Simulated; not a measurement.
**LiRh under changes of volume**

One of the cells (13.179 Å³/atom); the others are scaled copies at fixed shape and fractional positions:

```
Rh Li
1.0
     2.65230    0.00000    0.00000
    -1.32615    2.29696    0.00000
     0.00000    0.00000    4.32660
Rh Li
1 1
Direct
  0.66667 0.33333 0.00000
  0.00000 0.00000 0.50000
```

The cell comes from a database or a generator and needn't be the stable form of this composition.

| Item | Value |
| --- | --- |
| Program | unnamed code |
| Functional | CAM-B3LYP |
| Potentials or basis | built-in PAW |
| Cutoff | 420 eV (not typed: the program's choice for these potentials) |
| k mesh | 6 × 6 × 3 |
| Occupations | fermi-dirac, width 0.05 eV |
| Spin | no spin polarisation |

```csv
volume (Å³/atom),energy over the lowest point (meV/atom),pressure (GPa)
12.389,7.37,5.5
12.652,1.11,2.2
12.916,0.00,-0.7
13.179,?,?
13.443,10.86,-5.7
13.707,21.93,-7.7
13.970,36.20,-9.5
```

Question: What does the run at 13.179 Å³/atom give?

Answer: Energy over the lowest point 3.41 meV/atom; pressure -3.4 GPa.

Worked out: A Birch-Murnaghan fit of order 3 (a polynomial in V^(-2/3)) to the other rows has its minimum at 12.85 Å³/atom with B0 = V·E''(V) = 139 GPa and B' = 4.7 at fixed shape and positions, which overstates the stiffness. It gives 3.39 meV/atom at 13.179 Å³/atom, against the run's 3.41, and -dE/dV = -3.3 GPa, against -3.4.

Energies are extrapolated to zero smearing.

Caveats: all runs use coarse meshes; the PAW data sets come from PBE, with cores solved anew for the run's functional, which leaves a small shift of forces and pressure; the thresholds are loose for stress.

Run times: 7 timed runs behind this (CAM-B3LYP single point; inputs of 2 atoms) took 10 to 11 s of wall time each (median 11 s), on 2 threads of Arm Neoverse V1. Launch command: `dft run input.yaml --threads 2 --pin off --max-ram 5632MiB --backend cpu --events-out ev --progress --plain --runs-dir out`. The hosts were shared with other jobs. The program was a development build.
